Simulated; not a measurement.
**CoO: further runs on the relaxed cell**

This session takes CoO and sets out to compute bands, density of states and charges, get the carriers' masses and compare with the cell as listed.

Method: DFT PBE+U, scalar-relativistic, plane waves, PAW.

2 further runs of the same task are left out: 2 set aside as unsound or not needed.

## Step 1: The structure to begin with

It takes space group R-3m (No. 166, trigonal). The conventional cell has a = 3.073 Å, b = 3.073 Å, c = 7.421 Å, α = 90.00°, β = 90.00°, γ = 120.00°. Around Co (site symmetry -3m) lie 6 O at 2.16 Å. Around O (site symmetry -3m) lie 6 Co at 2.16 Å.

Structure file:

```
Co O
1.0
     1.53675    0.88724    2.47350
    -1.53675    0.88724    2.47350
     0.00000   -1.77448    2.47350
Co O
1 1
Cartesian
  0.0000 0.0000 0.0000
  0.0000 0.0000 3.7103
```

It goes back to an entry of the Materials Project, which need not be the stable form.

This cell was relaxed beforehand with the same method: volume 10.12 Å³/atom, gap on the mesh 1.17 eV, site moments up to 2.6 μB.

## Step 2: Electronic structure at the relaxed geometry

input.yaml

```yaml
crystal:
  lattice:
    - [1.5367478308, 0.8872417738, 2.4735049807]
    - [-1.5367478308, 0.8872417738, 2.4735049807]
    - [0.0, -1.7744835476, 2.4735049807]
  atoms:
    - { symbol: Co, position: [0.0, 0.0, 0.0], spin: 2.88 }
    - { symbol: O, position: [0.5, 0.5, 0.5], spin: 0.24 }
basis:
  ecutwfc: 420
kpoints:
  mp_grid: { grid: [12, 12, 12] }
  band_path:
    path:
      - [[0.0, 0.0, 0.0], [0.5, 0.5, 0.5], [0.74755707, 0.25244293, 0.5]]
      - [[0.5, -0.25244293, 0.25244293], [0.5, 0.0, 0.0], [0.0, 0.0, 0.0], [0.37622147, -0.37622147, 0.0]]
      - [[0.62377853, 0.0, 0.37622147], [0.5, 0.0, 0.5], [0.0, 0.0, 0.0]]
    npoints: 14
hamiltonian:
  xc: pbe
  hubbard: { sites: [{ species: Co, l: d, u_eff: 3.32 }] }
scf:
  occupations: { method: gaussian, width: 0.02 }
  n_extra_bands: 6
output:
  forces: true
  stress: true
  eigenvalues: true
  populations: true
  dos: { projected: true, de: 0.02, nscf_kmesh: { grid: [18, 18, 18] } }
  bader: true
  write_density: true
  write_potential: true
  elf: true
  volumetric_format: npy
magnetization:
  spin_polarized: true
checkpoint:
  read: start.run
  write: ck
  compress: false
  write_wavefunctions: false
  write_every: 100000
```

Command:

```bash
$ dft run input.yaml --threads 1 --pin off --max-ram 2560MiB --backend cpu --events-out ev --progress --plain --runs-dir out
```

The program printed:

```text
Warning: RAYON_NUM_THREADS=1 ignored (pool sized by the plan → 1); use --threads N
Co: projections on atomic orbitals take those of the free atom [Ne] 3s2 3p6 3d7 4s2, of charge +0.00 (hamiltonian.pseudopotentials.projection_atoms); the dataset's partial waves leave at most 1.4e-6 of an orbital's norm unspanned inside its sphere
O: projections on atomic orbitals take those of the free atom [He] 2s2 2p4, of charge +0.00 (hamiltonian.pseudopotentials.projection_atoms); the dataset's partial waves leave at most 1.9e-8 of an orbital's norm unspanned inside its sphere
scf.n_extra_bands = 6 over 12 filled bands (N_el = 23.0): the run solves 18 bands
Engine: dft, aarch64-unknown-linux-gnu
Pseudopotentials: kind: paw
Pseudopotential: Co, paw, valence charge 17, recommended cutoff 420 eV (normal), Co.paw
Pseudopotential: O, paw, valence charge 6, recommended cutoff 420 eV (normal), O.paw
Functional definition: PBE
  parameter kappa = 0.804
  parameter beta = 0.06672455060314922
  exchange = pbe_x(kappa = kappa, mu = beta*pi^2/3)
  correlation = pbe_c(beta = beta)
Crystal: 2 atoms, lattice volume = 20.235 Å³
Basis set: ecut = 420 eV, 399 PW (Γ), exchange–correlation on 48×48×48 points (8 copies of the dense FFT grid, shifted against one another)
Bands: 18, of which v1, the nominal top of the filled ones, is band 12 counted from 1 (11 counted from 0)
Symmetry: 12 space group operations
Space group: R-3m (ITA 166), of the structure as read, at distance tolerance 2.7e-5 Å
Magnetic group: BNS 166.97 (UNI 1327), of the structure as read, at distance tolerance 2.7e-5 Å
k-points: 189 of 1728
Non-local potential: Co, projectors of the file, l = 0: 3, l = 1: 2, l = 2: 3, l = 3: 1
Non-local potential: O, projectors of the file, l = 0: 2, l = 1: 2, l = 2: 1
PAW form: soft (Blöchl's): semilocal exchange-correlation on the pseudo side does not see the compensation charge
PAW one-centre angular grid: Co, 590 points (default); XC on 64 Gauss nodes
PAW one-centre angular grid: O, 110 points (default); XC on 64 Gauss nodes
Initial density: read from a saved state, or passed on in memory by an earlier SCF of this step, an earlier step, the calling program or the single point that the run made first
Stability of the state it starts from, as read at its close in the collinear treatment: not read negative (Ritz values of 1 − χ₀K, real part plus size of imaginary part, from 0.42 to 2.2, by its mixing steps under the symmetry group of the SCF that read it); its run was given moments
Starting moments: Σ|m| = 3.12 μB on 2 of 2 sites; this step starts from the density that it was given
Initial wavefunctions: pseudopotential atomic-orbital guess
Functional: x = pbe(κ = 0.804, μ = 0.2195149727645171), c = pbe(β = 0.06672455060314922)
iter 1 solved again at ethr=7.73e-9 eV; its pass at ethr=3.10e-3 eV (dr2=1.78e-6 eV) is discarded
SCF iter   1: F=—  HF=-5691.416611 eV  |F-HF|=—  |Δ(HF+E_count)|=         —  Δρ=3.98e-7 (↑1.21e-7 ↓3.98e-7)  dr2=1.94e-11  dr2_m=9.93e-12  M=3.000 μB ∫|m|=3.007 μB  β_m=0.30  ethr=7.73e-9  ⟨swp⟩=3.9  Hψ=51399  notcnv=0
eigensolver tolerance schedule: the retry pair's looser diagonalisation over-reported the residual by 91855.76 of it (diagonalisation noise at 0.30 of the residual, at the tolerance the schedule requests for it); recorded, not acted on — ethr = c·dr2/N_el stays at c = 1.0e-1
preconditioner: auto → none  [insulator: Δε(μ)=1.168 eV  Ē_g=15.987 eV  σ=0.020 eV  W_gap=1.00  n_scr=8 (ndim 8)  ℏωp=32.0 eV  f_vac=0.000  D(μ)=0.00/eV (n_scr^D=0)  ε∞_Penn≈5.0]
SCF iter   2: F=-5691.416611 eV  HF=-5691.416611 eV  |F-HF|=1.27e-11  |Δ(HF+E_count)|=   1.36e-9  Δρ=1.66e-7 (↑1.66e-7 ↓1.23e-7)  dr2=1.21e-11  dr2_m=4.28e-13  M=3.000 μB ∫|m|=3.007 μB  ethr=1.00e-12  ⟨swp⟩=7.3  Hψ=32932  notcnv=0
SCF 1 converged in 2 iterations: F = -5691.416611 eV  dr2 = 1.21e-11
Symmetry: 4 space group operations
k-points: 476 of 1728
Initial wavefunctions: those read from a saved state, or passed on in memory by an earlier step or the calling program
iter 1 solved again at ethr=1.00e-12 eV; its pass at ethr=4.35e-6 eV (dr2=1.21e-11 eV) is discarded
SCF iter   1: F=—  HF=-5691.416611 eV  |F-HF|=—  |Δ(HF+E_count)|=         —  Δρ=1.66e-7 (↑1.66e-7 ↓1.23e-7)  dr2=1.21e-11  dr2_m=4.28e-13  M=3.000 μB ∫|m|=3.007 μB  ethr=1.00e-12  ⟨swp⟩=1.0  Hψ=103166  notcnv=0
SCF iter   2: F=—  HF=-5691.416610 eV  |F-HF|=—  |Δ(HF+E_count)|=   7.55e-7  Δρ=9.01e-5 (↑7.09e-5 ↓9.01e-5)  dr2=2.20e-6  dr2_m=1.78e-7  M=3.000 μB ∫|m|=3.007 μB  ethr=4.35e-6  ⟨swp⟩=1.0  Hψ=71325  notcnv=0
SCF iter   3: F=—  HF=-5691.416611 eV  |F-HF|=—  |Δ(HF+E_count)|=   7.75e-7  Δρ=1.52e-5 (↑1.12e-5 ↓1.52e-5)  dr2=8.62e-8  dr2_m=1.24e-9  M=3.000 μB ∫|m|=3.007 μB  ethr=4.35e-10  ⟨swp⟩=1.6  Hψ=41710  notcnv=0
SCF iter   4: F=-5691.416611 eV  HF=-5691.416611 eV  |F-HF|=1.49e-9  |Δ(HF+E_count)|=   2.05e-8  Δρ=2.10e-6 (↑2.08e-6 ↓2.10e-6)  dr2=1.69e-9  dr2_m=4.55e-11  M=3.000 μB ∫|m|=3.007 μB  ethr=4.35e-10  ⟨swp⟩=1.0  Hψ=38080  notcnv=0
an SCF along what the orbitals of the run's state read of its open shells (or to have them read: on a GPU, or by another smearing), with 8 of the crystal's symmetry operations given up (476 k-points in place of 189), reached no lower state that the run goes on to. This is no proof of a minimum
NSCF: frozen V_eff on 101 k-points
NSCF: frozen V_eff on 580 k-points
SCF converged after 2 iterations
Magnetization: 3.0000 μB (13.0000 up, 10.0000 down)
Absolute magnetization: 3.0056 μB (∫|ρ↑−ρ↓|, with the PAW one-centre terms)
Spin contamination: 0.0033 ħ² per cell (⟨S²⟩ above its minimum at these occupations)
Per-site moments (μB) at R_I (Å): [(2.6163756600315247, 0.8922164821862116), (0.22141928340981512, 0.8922164821862116)]
Free energy (F): -5691.416611 eV
Harris-Foulkes:  -5691.416611 eV  (|F-HF|=1.27e-11)
Internal energy: -5691.416611 eV  (E = F + TS)
E sigma→0 (E₀):  -5691.416611 eV
Fermi energy:    13.136726 eV
--- Per-component energies (eV) ---
  E_band       = -335.270744
  E_kinetic    = 615.536947
  E_local      = -3500.438513  (includes V_loc(G=0)·N_el)
  E_nonlocal   = 514.401852
  E_hartree    = 1433.878449
  E_xc         = -228.301538
  E_vxc        = -293.306789  (∫ρ·V_xc dr)
  E_hubbard    = 0.492633  (on-site DFT+U / exact-exchange correction)
  E_vhub       = -11.086179  (the Hubbard potential's part of the band-sum identity)
  E_paw        = -1676.837289  (= ΣΔE_a)
  E_vpaw       = -528.137485  (= ΣTr[D̂ρ^β])
  E_aug_tail   = 0.002418  (compensation charges beyond the density's cutoff)
  E_ewald      = -2850.151571
  E_smearing   = -0.000000  (= −TS)
  E_closure    = 0.000000  (closes the sum)
  Σ components = -5691.416611   (vs F -5691.416611, Δ=0.00e0)
--- Forces (eV/Å), atoms counted from 1 ---
  atom   1  Co    -0.00000000     0.00000000    -0.00000000
  atom   2  O     -0.00000000    -0.00000000    -0.00000000
  max |Σ_I F_I| component: 1.26e-29 eV/Å
--- Stress (GPa, compression-positive) ---
        0.040030       0.000000      -0.000000
        0.000000       0.040030      -0.000000
       -0.000000      -0.000000       0.018707
  P = ⅓ Tr σ = 0.0329 GPa (0.329 kbar)
--- Band table (eV; the first three rows and the last of 378) ---
  k-point 0 ↑: bands = ["-84.1592", "-47.9055", "-47.1713", "-47.1713", "-6.5226", "7.2630", "7.8508", "7.8508", "8.4915", "8.4915", "10.3884", "10.3884", "10.4199", "13.7206", "29.4697", "30.5925", "30.5925", "30.6225"]
  k-point 1 ↑: bands = ["-84.1590", "-47.9060", "-47.1731", "-47.1715", "-6.4542", "7.2560", "7.6971", "7.7036", "8.3551", "8.4896", "10.0471", "10.6125", "10.6130", "14.2651", "27.9512", "30.3121", "30.3200", "31.2668"]
  k-point 2 ↑: bands = ["-84.1587", "-47.9074", "-47.1779", "-47.1722", "-6.2612", "7.1022", "7.3162", "7.4137", "7.9102", "8.5650", "9.6760", "11.0649", "11.1093", "15.3698", "25.9373", "29.3203", "29.3382", "31.5976"]
  k-point 188 ↓: bands = ["-80.8757", "-44.4197", "-44.1211", "-44.1211", "-4.9352", "6.1552", "9.0791", "9.0791", "10.8514", "10.8514", "15.0160", "16.6152", "16.6152", "18.1919", "22.9974", "26.3058", "26.3058", "33.4632"]
Occupation matrices written to <dir>
--- Löwdin populations: 2 sites ---
  site symbol       q [e]    m [muB]
     0     Co     15.7984     2.7134
     1      O      7.0725     0.2811
  spilling = 0.005612 (of n_electrons = 23.000000)
--- Bader charges: 2 sites ---
  site symbol  charge [e]  shift [e]    m [muB]
     0     Co      1.3026     0.0037     2.7356
     1      O     -1.3026     0.0037     0.2644
  estimated error of the sums over rays = 3.2e-4 e
```

It took 98 s on 1 thread of Arm Neoverse V2, shared host; peak memory 1.2 GiB.

start.run is the saved state of the run that this one goes on from.

Site by site:

```
atom  moment in the atom's sphere (μB)  Löwdin electrons  Bader charge (e)  Bader volume (Å³)
 Co1                              2.62             15.80             +1.30                9.3
  O2                              0.22              7.07             -1.30               11.0
```

From bands.tsv, the levels nearest the gap at the path's corners, in eV from the valence-band top:

| point | band 12 up | band 9 dn | band 13 up | band 10 dn | band 11 dn | band 12 dn | band 13 dn | band 14 up |
| --- | --- | --- | --- | --- | --- | --- | --- | --- |
| Γ | -2.16 | -1.81 | -2.13 | -1.69 | 1.45 | 1.80 | 1.85 | 1.17 |
| T | -0.04 | -1.70 | -0.04 | -1.70 | 2.46 | 4.06 | 4.06 | 5.14 |
| H2 | -2.80 | -1.56 | -1.84 | -1.43 | 2.17 | 2.52 | 3.09 | 8.07 |
| H0 | -2.80 | -1.56 | -1.84 | -1.43 | 2.17 | 2.52 | 3.09 | 8.07 |
| L | -0.12 | -1.08 | 0.00 | -0.91 | 2.30 | 3.91 | 4.00 | 5.36 |
| Γ | -2.16 | -1.81 | -2.13 | -1.69 | 1.45 | 1.80 | 1.85 | 1.17 |
| S0 | -2.70 | -1.77 | -1.59 | -1.16 | 2.03 | 2.68 | 3.09 | 7.41 |
| S2 | -2.70 | -1.77 | -1.59 | -1.16 | 2.03 | 2.68 | 3.09 | 7.41 |
| F | -3.34 | -2.92 | -3.11 | -1.50 | 1.95 | 2.32 | 2.62 | 5.83 |
| Γ | -2.16 | -1.81 | -2.13 | -1.69 | 1.45 | 1.80 | 1.85 | 1.17 |

Highest filled and lowest empty level along the path:

```
distance (1/Å)  highest filled (eV)  lowest empty (eV)
          0.00                -1.69               1.17
          0.36                -1.62               1.55
          0.73                -0.72               1.88
          1.09                -0.13               2.37
          1.41                -0.10               2.45
          1.70                -0.55               2.36
          1.99                -1.33               2.25
          2.28                -1.43               2.17
          2.50                -1.29               2.14
          2.80                -0.80               2.19
          3.09                -0.25               2.28
          3.40                -0.02               2.29
          3.76                -0.49               2.04
          4.12                -1.37               1.69
          4.48                -1.73               1.28
          4.90                -1.40               1.60
          5.34                -0.34               2.01
          5.78                -0.50               2.14
          6.11                -1.16               2.03
          6.25                -1.30               1.99
          6.40                -1.42               1.96
          6.54                -1.49               1.95
          6.82                -1.42               1.97
          7.24                -1.14               1.96
          7.65                -1.35               1.68
          8.07                -1.69               1.17
```

States per cell in windows of 1 eV, from dos.tsv and pdos.tsv (zero at the valence-band top):

| from | to | total | Co 4s | Co 3d | O 2p |
| --- | --- | --- | --- | --- | --- |
| -7 | -6 | 1.56 | 0.10 | 0.79 | 0.65 |
| -6 | -5 | 2.04 | 0.09 | 1.05 | 0.87 |
| -5 | -4 | 1.62 | 0.02 | 1.05 | 0.51 |
| -4 | -3 | 2.72 | 0.03 | 1.60 | 1.04 |
| -3 | -2 | 1.72 | 0.05 | 0.93 | 0.70 |
| -2 | -1 | 2.44 | 0.03 | 1.48 | 0.90 |
| -1 | 0 | 0.73 | 0.00 | 0.26 | 0.45 |
| 0 | 1 | 0.00 | 0.00 | 0.00 | 0.00 |
| 1 | 2 | 0.27 | 0.01 | 0.25 | 0.01 |
| 2 | 3 | 1.86 | 0.04 | 1.67 | 0.09 |
| 3 | 4 | 0.97 | 0.05 | 0.71 | 0.17 |
| 4 | 5 | 0.14 | 0.07 | 0.01 | 0.04 |
| 5 | 6 | 0.31 | 0.14 | 0.01 | 0.06 |
| 6 | 7 | 0.53 | 0.27 | 0.01 | 0.08 |

A further 10 or so states lie below the table's range.

The maps below are laid out on this run's own conventional cell (a, b, c = 3.073, 3.073, 7.421 Å).

Density in a lattice plane of the grid's cell (edges 3.07 and 7.42 Å, at 0.000 of the third edge), which holds Co and O.

Ten even steps from ' ' (0.07 e/Å³) to '@' (57.06 e/Å³):
```
::..              ..
                    
                    
                    
                    
                    
                    
                    
                    
..                  
                    
                    
                    
                    
                    
                    
                    
                    
::..              ..
@@==              ==
```
Columns run along the first of these edges and rows up along the second, over one cell in 10 and 20 even steps from the bottom left corner. Atoms in the plane (fractional): Co at (0.00, 0.00), O at (0.00, 0.50).

ELF in the same plane.

Ten even steps from ' ' (0.04) to '@' (0.98):
```
%%**::    ..    ::**
....  ..--==--..  ..
      ::++**++::    
      ::==++==::    
                    
                    
--::      ..      ::
####==..  ..  ..==##
**####--..  ..--####
..++%%++..  ..++%%++
**####--..  ..--####
####==..  ..  ..==##
--::      ..      ::
                    
                    
      ::==++==::    
      ::++**++::    
....  ..--==--..  ..
%%**::    ..    ::**
@@@@--          --@@
```
Columns run along the first of these edges and rows up along the second, over one cell in 10 and 20 even steps from the bottom left corner. Atoms in the plane (fractional): Co at (0.00, 0.00), O at (0.00, 0.50).

Both are smooth fields of the valence electrons: close to the nuclei they are not physical.

Spin density (up less down) in a lattice plane of the grid's cell (edges 3.07 and 7.42 Å, at 0.000 of the third edge), which holds Co and O.

Values in e/Å³, 12 rows by 6 columns:
```
 1.09  0.21  0.01  0.00  0.01  0.21
 0.04  0.01  0.00  0.01  0.00  0.01
 0.00  0.00  0.01  0.05  0.01  0.00
 0.00  0.01  0.06  0.13  0.06  0.01
 0.10  0.02  0.01 -0.01  0.01  0.02
 0.40  0.12  0.00  0.00  0.00  0.12
 0.10  0.02  0.01 -0.01  0.01  0.02
 0.00  0.01  0.06  0.13  0.06  0.01
 0.00  0.00  0.01  0.05  0.01  0.00
 0.04  0.01  0.00  0.01  0.00  0.01
 1.09  0.21  0.01  0.00  0.01  0.21
11.51  1.34  0.07  0.01  0.07  1.34
```
Columns run along the first of these edges and rows up along the second, over one cell in 6 and 12 even steps from the bottom left corner. Atoms in the plane (fractional): Co at (0.00, 0.00), O at (0.00, 0.50).

The highest ELF values outside the cores: 0.82 in the shell around O, 0.6 Å from O.

## Step 3: Seeking the band edges over the whole zone

input.yaml

```yaml
crystal:
  lattice:
    - [1.5367478308, 0.8872417738, 2.4735049807]
    - [-1.5367478308, 0.8872417738, 2.4735049807]
    - [0.0, -1.7744835476, 2.4735049807]
  atoms:
    - { symbol: Co, position: [0.0, 0.0, 0.0], spin: 2.88 }
    - { symbol: O, position: [0.5, 0.5, 0.5], spin: 0.24 }
basis:
  ecutwfc: 420
kpoints:
  mp_grid: { grid: [12, 12, 12] }
  band_path: { path: [VBM, CBM], npoints: 2 }
hamiltonian:
  xc: pbe
  hubbard: { sites: [{ species: Co, l: d, u_eff: 3.32 }] }
scf:
  occupations: { method: gaussian, width: 0.02 }
output:
  forces: false
  stress: false
  eigenvalues: true
  populations: true
magnetization:
  spin_polarized: true
checkpoint:
  read: start.run
  write: ck
  compress: false
  write_wavefunctions: false
  write_every: 100000
```

Command:

```bash
$ dft run input.yaml --threads 1 --pin off --max-ram 2560MiB --backend cpu --events-out ev --progress --plain --runs-dir out
```

The program printed, cut to the lines that bear on the results:

```text
[...]
SCF converged after 2 iterations
Magnetization: 3.0000 μB (13.0000 up, 10.0000 down)
Absolute magnetization: 3.0056 μB (∫|ρ↑−ρ↓|, with the PAW one-centre terms)
Spin contamination: 0.0033 ħ² per cell (⟨S²⟩ above its minimum at these occupations)
Per-site moments (μB) at R_I (Å): [(2.61637593190532, 0.8922164821862116), (0.22141862939293225, 0.8922164821862116)]
Free energy (F): -5691.416612 eV
[...]
--- Band table (eV; the first three rows and the last of 378) ---
  k-point 0 ↑: bands = ["-84.1592", "-47.9055", "-47.1713", "-47.1713", "-6.5226", "7.2630", "7.8508", "7.8508", "8.4915", "8.4915", "10.3884", "10.3884", "10.4199", "13.7206", "29.4697", "30.5925", "30.5925", "30.6225"]
[...]
Occupation matrices written to <dir>
--- Löwdin populations: 2 sites ---
  site symbol       q [e]    m [muB]
     0     Co     15.7984     2.7134
     1      O      7.0725     0.2811
  spilling = 0.005612 (of n_electrons = 23.000000)
```

Wall time 72 s (1 thread of Arm Neoverse V2, shared host); peak memory 1.2 GiB.

[end of part 1 of 3]
